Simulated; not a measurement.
Geometry optimisation, DFT PBEsol, scalar-relativistic, plane waves, PAW.

input.yaml

```yaml
crystal:
  lattice:
    - [6.6, 0.0, 0.0]
    - [0.0, 6.6, 0.0]
    - [0.0, 0.0, 5.88]
  atoms:
    - { symbol: Zr, position: [0.0, 0.0, 0.0] }
    - { symbol: Zr, position: [0.0, 0.5, 0.25] }
    - { symbol: Si, position: [0.0, 0.0, 0.5] }
    - { symbol: Si, position: [0.5, 0.0, 0.25] }
    - { symbol: O, position: [0.0, 0.2, 0.34] }
    - { symbol: O, position: [0.3, 0.0, 0.09] }
    - { symbol: O, position: [0.5, 0.3, 0.84] }
    - { symbol: O, position: [0.7, 0.0, 0.09] }
    - { symbol: O, position: [0.5, 0.8, 0.41] }
    - { symbol: O, position: [0.3, 0.5, 0.16] }
    - { symbol: O, position: [0.5, 0.2, 0.41] }
    - { symbol: O, position: [0.2, 0.0, 0.66] }
    - { symbol: Zr, position: [0.5, 0.5, 0.5] }
    - { symbol: Zr, position: [0.5, 0.0, 0.75] }
    - { symbol: Si, position: [0.5, 0.5, 0.0] }
    - { symbol: Si, position: [0.0, 0.5, 0.75] }
    - { symbol: O, position: [0.5, 0.7, 0.84] }
    - { symbol: O, position: [0.8, 0.5, 0.59] }
    - { symbol: O, position: [0.0, 0.8, 0.34] }
    - { symbol: O, position: [0.2, 0.5, 0.59] }
    - { symbol: O, position: [0.0, 0.3, 0.91] }
    - { symbol: O, position: [0.8, 0.0, 0.66] }
    - { symbol: O, position: [0.0, 0.7, 0.91] }
    - { symbol: O, position: [0.7, 0.5, 0.16] }
    - { symbol: F, position: [0.2373596, 0.2310654, 0.5020719], spin: 1.0 }
magnetization:
  spin_polarized: true
basis:
  ecutwfc: 420.0
kpoints:
  mp_grid: { grid: [2, 2, 2] }
hamiltonian:
  xc: pbesol
  pseudopotentials: { kind: paw, paw: { folder: soft_1 } }
scf:
  occupations: { method: gaussian, width: 0.02 }
  lower_state_search: "off"
relax:
  f_tol: 0.03
  max_steps: 60
  adjacent_minimum: "off"
```

Command:

```bash
$ dft run input.yaml --threads 4 --pin off --max-ram 10240MiB --backend cpu --events-out ev --progress --plain --runs-dir out
```

Question: Where does it end, and by what steps?

Answer: The run converged. Limits of this set-up: coarse k mesh, PAW files made for another functional, a small cell, in which the defect meets its images, a typed lattice constant that wasn't relaxed here. After 6 steps the energy has fallen by 5.854 eV; O20 moved furthest, 0.46 Å.

```csv
step,energy less start (eV),largest force component (eV/Å),accepted
0,0.0000,5.332,yes
1,-3.3275,2.422,yes
2,-5.4476,0.789,yes
3,-5.3693,1.360,no
4,-5.8507,0.170,yes
5,-5.8518,0.110,yes
6,-5.8543,0.026,yes
```

```xyz
25
Lattice="6.6000 0.0000 0.0000 0.0000 6.6000 0.0000 0.0000 0.0000 5.8800" Properties=species:S:1:pos:R:3
Zr -0.019 -0.021 0.001
Zr -0.023 3.288 1.476
Si -0.038 -0.040 2.940
Si 3.343 -0.062 1.449
O -0.192 1.175 1.852
O 2.070 0.051 0.454
O 3.349 2.053 4.845
O 4.498 -0.131 0.334
O 3.265 5.355 2.541
O 2.055 3.352 1.036
O 3.715 1.142 2.495
O 1.178 -0.192 4.028
Zr 3.275 3.273 2.940
Zr 3.290 -0.026 4.406
Si 3.297 3.296 0.001
Si -0.059 3.341 4.432
O 3.318 4.498 4.797
O 5.358 3.260 3.340
O -0.060 5.370 1.846
O 1.144 3.716 3.388
O 0.055 2.069 5.427
O 5.373 -0.060 4.036
O -0.131 4.496 5.547
O 4.500 3.313 1.084
F 1.806 1.808 2.938
```

Whether the end is a true minimum wasn't checked by a vibrational analysis.

Run time: 34 s on 4 threads of AMD EPYC 7B13 (Zen 3), on a shared host, peak memory 1.1 GiB.
